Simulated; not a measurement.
**AlH₅O₂Si: one molecule under many settings**

How do the results and run time of AlH₅O₂Si respond when the settings are drawn wide?

Program: an electronic-structure code, Gaussian basis. Level of theory: the settings change from run to run. These are calculated values, not measurements.

## 1. The molecule

The structure was relaxed beforehand with PBE0-D4 in a triple-zeta def2 set.

SMILES `O[SiH](O)[AlH2]`, 9 atoms, charge 0, spin multiplicity 1.

Atoms are counted from 1 here; the program's logs count them from 0.

Bond lengths: O1–Si2 1.656 Å, O1–H5 0.958 Å, Si2–O3 1.656 Å, Si2–Al4 2.480 Å, Si2–H6 1.482 Å, O3–H7 0.958 Å, Al4–H8 1.597 Å, Al4–H9 1.590 Å. Angles: Si2–O1–H5 118.1°, O1–Si2–O3 113.0°, O1–Si2–Al4 110.2°, O1–Si2–H6 103.7°, O3–Si2–Al4 110.2°, O3–Si2–H6 103.7°, Al4–Si2–H6 115.8°, Si2–O3–H7 118.1°, Si2–Al4–H8 118.6°, Si2–Al4–H9 123.5°, H8–Al4–H9 117.8°.

Geometry (Å):

```mol
AlH5O2Si
  3D, bonds by distance, orders not assigned

  9  8  0  0  0  0  0  0  0  0999 V2000
   -0.3785    1.5727   -1.0911 O   0  0
    0.5814    0.6052   -0.1502 Si  0  0
    1.6427   -0.3078   -1.0349 O   0  0
   -0.8171   -0.8558    1.2850 Al  0  0
   -1.1089    1.1664   -1.5587 H   0  0
    1.4550    1.5657    0.5644 H   0  0
    1.3041   -1.0795   -1.4900 H   0  0
   -1.7808   -1.9197    0.5850 H   0  0
   -0.8096   -0.7936    2.8735 H   0  0
  1  2  8  0
  2  3  8  0
  2  4  8  0
  1  5  8  0
  2  6  8  0
  3  7  8  0
  4  8  8  0
  4  9  8  0
M  END
```

## 2. r2SCAN50/cc-pVTZ-DK

Set apart from the defaults: multiplicity 3, finite nuclei, a point charge of 0.50 e beside it, high accuracy, the search for lower states set to full.

Input file in.yaml:

```yaml
crystal:
  periodic: [false, false, false]
  atoms:
    - {symbol: O, position_ang: [-0.378473, 1.572664, -1.091077]}
    - {symbol: Si, position_ang: [0.581388, 0.605175, -0.150200]}
    - {symbol: O, position_ang: [1.642681, -0.307796, -1.034927]}
    - {symbol: Al, position_ang: [-0.817129, -0.855754, 1.284986]}
    - {symbol: H, position_ang: [-1.108895, 1.166391, -1.558682]}
    - {symbol: H, position_ang: [1.455028, 1.565690, 0.564378]}
    - {symbol: H, position_ang: [1.304128, -1.079470, -1.490047]}
    - {symbol: H, position_ang: [-1.780773, -1.919705, 0.584997]}
    - {symbol: H, position_ang: [-0.809554, -0.793595, 2.873471]}
basis:
  gaussian: {orbitals: cc-pVTZ-DK, nuclear_model: gaussian, point_charges: [{charge: 0.50, position_ang: [5.239, -0.932, -0.185]}]}
magnetization: {spin_polarized: true, initial_magnetization: 2}
hamiltonian: {xc: {name: r2SCAN50}}
accuracy: high
scf: {lower_state_search: full}
```

Command:

```
> dft run in.yaml --threads 2 --pin off --events-out ev --progress --plain --max-ram 4352MiB
```

The log of the run:

```text
Functional definition: r2SCAN50
  name "r2SCAN50"
  cite "Bursch, Neugebauer, Ehlert & Grimme, J. Chem. Phys. 156, 134105 (2022) doi:10.1063/5.0086040"
  cite "Furness, Kaplan, Ning, Perdew & Sun, J. Phys. Chem. Lett. 11, 8208 (2020) doi:10.1021/acs.jpclett.0c02405"
  cite "Furness, Kaplan, Ning, Perdew & Sun, J. Phys. Chem. Lett. 11, 9248 (2020) doi:10.1021/acs.jpclett.0c03077"
  parent r2scan
  parameter a = 0.5
  parameter k0 = 0.174
  parameter k1 = 0.065
  parameter a1 = 4.9479
  exchange = (1 - a)*r2scan_x(k0 = k0, k1 = k1, a1 = a1) + a*exact_x
  correlation = r2scan_c
3477 factors; integrals over basis functions are off by at most 1.2e-8 eV
mean field evaluation 1: about -18671.0852 eV, gradient 4.1e1 eV
mean field evaluation 2: about -18671.2377 eV, gradient 4.1e1 eV
mean field evaluation 4: about -18677.0229 eV, gradient 2.9e0 eV
mean field evaluation 8: about -18677.1091 eV, gradient 4.7e-1 eV
mean field evaluation 16: about -18677.1123 eV, gradient 4.0e-3 eV
mean field evaluation 32: about -18677.1123 eV, gradient 2.4e-6 eV
mean field evaluation 64: about -18677.1123 eV, gradient 3.7e-3 eV
mean field evaluation 96: about -18677.0460 eV, gradient 1.3e0 eV
mean field evaluation 128: about -18677.1123 eV, gradient 2.4e-7 eV
mean field evaluation 160: about -18677.1123 eV, gradient 6.0e-5 eV
mean field evaluation 192: about -18676.4639 eV, gradient 6.5e0 eV
mean field evaluation 224: about -18677.1123 eV, gradient 1.6e-6 eV
mean field -18677.11233298 eV, -686.3712184357 hartree, gradient 5.8e-8 eV, S^2 2.008424; 5 other end points of the search recorded, 0 dependent functions left out
reference -18677.11233538 eV, -686.3712185237 hartree; 25, 23 occupied and 173, 175 virtual orbitals, 3477 factors
Total energy: -18677.11233538 eV, -686.3712185237 hartree
Relativity: scalar
```

It took 2.6 min on 2 threads of AMD EPYC 7B13, shared host; peak memory 1.5 GiB.

⟨S²⟩ 2.008.

## 3. PBE0/aug-pcseg-2

Options: D3(BJ) with three-body dispersion, high accuracy, the search for lower states set to off.

in.yaml: that of step 2 with these lines changed.

```diff
@@ -13,6 +13,6 @@
 basis:
-  gaussian: {orbitals: cc-pVTZ-DK, nuclear_model: gaussian, point_charges: [{charge: 0.50, position_ang: [5.239, -0.932, -0.185]}]}
-magnetization: {spin_polarized: true, initial_magnetization: 2}
-hamiltonian: {xc: {name: r2SCAN50}}
+  gaussian: {orbitals: aug-pcseg-2}
+hamiltonian: {xc: {name: PBE0}, dispersion: d3bjatm}
 accuracy: high
-scf: {lower_state_search: full}
+scf: {lower_state_search: off}
+output: {forces: true}
```

The command is unchanged.

The log of the run (excerpt; [...] marks lines left out):

```text
Functional definition: PBE0
  name "PBE0"
  cite "Adamo & Barone, J. Chem. Phys. 110, 6158 (1999) doi:10.1063/1.478522"
  cite "Perdew, Burke & Ernzerhof, Phys. Rev. Lett. 77, 3865 (1996) doi:10.1103/PhysRevLett.77.3865"
  parent pbe
[...]
4822 factors; integrals over basis functions are off by at most 3.9e-9 eV
[...]
mean field -18643.60228602 eV, -685.1397469237 hartree, gradient 5.1e-8 eV, S^2 0.000000; 0 other end points of the search recorded, 0 dependent functions left out
[...]
reference -18643.60229164 eV, -685.1397471301 hartree; 24, 24 occupied and 283, 283 virtual orbitals, 4822 factors
Total energy: -18643.74789146 eV, -685.1450978250 hartree
Atom 0 at    -0.378473     1.572664    -1.091077 Å, force    -0.077598    -0.057257    -0.073333 eV/Å
Atom 1 at     0.581388     0.605175    -0.150200 Å, force     0.001079     0.002854     0.058834 eV/Å
Atom 2 at     1.642681    -0.307796    -1.034927 Å, force    -0.049198    -0.083747    -0.072496 eV/Å
Atom 3 at    -0.817129    -0.855754     1.284986 Å, force    -0.021911    -0.023012     0.015916 eV/Å
Atom 4 at    -1.108895     1.166391    -1.558682 Å, force     0.076563     0.061617     0.049281 eV/Å
Atom 5 at     1.455028     1.565690     0.564378 Å, force    -0.004132    -0.004641    -0.011571 eV/Å
Atom 6 at     1.304128    -1.079470    -1.490047 Å, force     0.054471     0.082332     0.048534 eV/Å
Atom 7 at    -1.780773    -1.919705     0.584997 Å, force     0.016821     0.018543     0.008711 eV/Å
Atom 8 at    -0.809554    -0.793595     2.873471 Å, force     0.003906     0.003312    -0.023877 eV/Å
Dipole moment:    -0.310268    -0.337733    -0.132195 e Å
Checks for a lower state left out: stability, starts, cluster_reference, orbital_swaps, neighbouring_geometries, increment
```

Run time: 46 s. Hardware: 2 threads of AMD EPYC 7B13, shared host; peak memory 2.9 GiB.

Largest force 0.121 eV/Å, dipole 2.29 D.

## 4. B2PLYP/aug-cc-pVTZ

Options: the search for lower states set to light.

in.yaml: that of step 3 with these lines changed.

```diff
@@ -13,6 +13,4 @@
 basis:
-  gaussian: {orbitals: aug-pcseg-2}
-hamiltonian: {xc: {name: PBE0}, dispersion: d3bjatm}
-accuracy: high
-scf: {lower_state_search: off}
-output: {forces: true}
+  gaussian: {orbitals: aug-cc-pVTZ}
+hamiltonian: {xc: {name: B2PLYP}}
+scf: {lower_state_search: light}
```

Launched as before.

The log of the run (excerpt; [...] marks lines left out):

```text
Functional definition: B2PLYP
  name "B2PLYP"
  cite "Grimme, J. Chem. Phys. 124, 034108 (2006) doi:10.1063/1.2148954"
  cite "Becke, Phys. Rev. A 38, 3098 (1988) doi:10.1103/PhysRevA.38.3098"
  cite "Lee, Yang & Parr, Phys. Rev. B 37, 785 (1988) doi:10.1103/PhysRevB.37.785"
[...]
1762 factors; integrals over basis functions are off by at most 1.5e-3 eV
[...]
mean field -18639.05589366 eV, -684.9726700862 hartree, gradient 2.3e-6 eV, S^2 0.000000; 0 other end points of the search recorded, 0 dependent functions left out
12 core orbitals not correlated: weight in the atoms' cores, before any rotation towards them, 1.000 or more for the frozen orbitals, at most 0.000 for the correlated occupied ones
reference -18639.05610189 eV, -684.9726777385 hartree; 12, 12 occupied and 283, 283 virtual orbitals, 1762 factors
second order -23.03920707 eV of doubles, -0.00000000 eV of singles
Total energy: -18645.27668780 eV, -685.2012800542 hartree
```

Run time: 15 s. Hardware: 2 threads of AMD EPYC 7B13, shared host; peak memory 1.1 GiB.

## 5. PBE/pcseg-2

This run has coordinates scaled by 1.25, D3(BJ) with three-body dispersion, high accuracy.

Input file in.yaml:

```yaml
crystal:
  periodic: [false, false, false]
  atoms:
    - {symbol: O, position_ang: [-0.473091, 1.965830, -1.363847]}
    - {symbol: Si, position_ang: [0.726734, 0.756469, -0.187750]}
    - {symbol: O, position_ang: [2.053351, -0.384745, -1.293659]}
    - {symbol: Al, position_ang: [-1.021411, -1.069692, 1.606232]}
    - {symbol: H, position_ang: [-1.386118, 1.457989, -1.948352]}
    - {symbol: H, position_ang: [1.818785, 1.957112, 0.705472]}
    - {symbol: H, position_ang: [1.630160, -1.349337, -1.862559]}
    - {symbol: H, position_ang: [-2.225966, -2.399631, 0.731247]}
    - {symbol: H, position_ang: [-1.011942, -0.991994, 3.591839]}
basis:
  gaussian: {orbitals: pcseg-2}
hamiltonian: {xc: {name: PBE}, dispersion: d3bjatm}
accuracy: high
```

The command is unchanged.

The log of the run:

```text
Functional definition: PBE
  name "PBE"
  cite "Perdew, Burke & Ernzerhof, Phys. Rev. Lett. 77, 3865 (1996) doi:10.1103/PhysRevLett.77.3865"
  parent pbe
  parameter kappa = 0.804
  parameter beta = 0.06672455060314922
  exchange = pbe_x(kappa = kappa, mu = beta*pi^2/3)
  correlation = pbe_c(beta = beta)
3457 factors; integrals over basis functions are off by at most 2.0e-8 eV
mean field evaluation 1: about -18619.5234 eV, gradient 9.1e1 eV
mean field evaluation 2: about -18225.9452 eV, gradient 2.8e2 eV
mean field evaluation 4: about -18476.3602 eV, gradient 1.6e2 eV
mean field evaluation 8: about -18635.7621 eV, gradient 6.8e-2 eV
mean field -18635.76214277 eV, -684.8516269734 hartree, gradient 6.6e-8 eV, S^2 0.000000; 0 other end points of the search recorded, 0 dependent functions left out
reference -18635.76214844 eV, -684.8516271817 hartree; 24, 24 occupied and 174, 174 virtual orbitals, 3457 factors
Total energy: -18635.95755411 eV, -684.8588082079 hartree
```

Wall time 8.5 s (2 threads of AMD EPYC 7B13, shared host); peak memory 0.79 GiB.

## 6. revPBE/6-31++G**

Set apart from the defaults: multiplicity 3, D3(BJ) with three-body dispersion.

Input file in.yaml:

```yaml
crystal:
  periodic: [false, false, false]
  atoms:
    - {symbol: O, position_ang: [-0.378473, 1.572664, -1.091077]}
    - {symbol: Si, position_ang: [0.581388, 0.605175, -0.150200]}
    - {symbol: O, position_ang: [1.642681, -0.307796, -1.034927]}
    - {symbol: Al, position_ang: [-0.817129, -0.855754, 1.284986]}
    - {symbol: H, position_ang: [-1.108895, 1.166391, -1.558682]}
    - {symbol: H, position_ang: [1.455028, 1.565690, 0.564378]}
    - {symbol: H, position_ang: [1.304128, -1.079470, -1.490047]}
    - {symbol: H, position_ang: [-1.780773, -1.919705, 0.584997]}
    - {symbol: H, position_ang: [-0.809554, -0.793595, 2.873471]}
basis:
  gaussian: {orbitals: "6-31++G**"}
magnetization: {spin_polarized: true, initial_magnetization: 2}
hamiltonian: {xc: {name: revPBE}, dispersion: d3bjatm}
output: {forces: true}
```

Same command.

The log of the run (excerpt; [...] marks lines left out):

```text
Functional definition: revPBE
  name "revPBE"
  cite "Zhang & Yang, Phys. Rev. Lett. 80, 890 (1998) doi:10.1103/PhysRevLett.80.890"
  cite "Perdew, Burke & Ernzerhof, Phys. Rev. Lett. 77, 3865 (1996) doi:10.1103/PhysRevLett.77.3865"
[...]
1084 factors; their error is unknown
[...]
mean field -18643.65902227 eV, -685.1418319425 hartree, gradient 2.2e-5 eV, S^2 2.003733; 3 other end points of the search recorded, 0 dependent functions left out
[...]
reference -18643.65913028 eV, -685.1418359118 hartree; 25, 23 occupied and 89, 91 virtual orbitals, 1084 factors
Total energy: -18644.03959165 eV, -685.1558176094 hartree
Atom 0 at    -0.378473     1.572664    -1.091077 Å, force     0.005178     0.482934     0.033871 eV/Å
Atom 1 at     0.581388     0.605175    -0.150200 Å, force     0.646314     0.699890     0.193690 eV/Å
Atom 2 at     1.642681    -0.307796    -1.034927 Å, force     0.476747     0.038915     0.045081 eV/Å
Atom 3 at    -0.817129    -0.855754     1.284986 Å, force    -0.634781    -0.659064     0.803357 eV/Å
Atom 4 at    -1.108895     1.166391    -1.558682 Å, force    -0.734285    -0.224215    -0.518074 eV/Å
Atom 5 at     1.455028     1.565690     0.564378 Å, force    -0.039843    -0.029444     0.405368 eV/Å
Atom 6 at     1.304128    -1.079470    -1.490047 Å, force    -0.153932    -0.762547    -0.500751 eV/Å
Atom 7 at    -1.780773    -1.919705     0.584997 Å, force     0.070815     0.053890    -0.641696 eV/Å
Atom 8 at    -0.809554    -0.793595     2.873471 Å, force     0.363787     0.399641     0.179155 eV/Å
Dipole moment:     0.014578    -0.001905    -0.570865 e Å
```

Wall time 4.3 s (2 threads of AMD EPYC 7B13, shared host).

Largest force 1.218 eV/Å, dipole 2.74 D, ⟨S²⟩ 2.004.

(Part 1 of 2 ends here.)
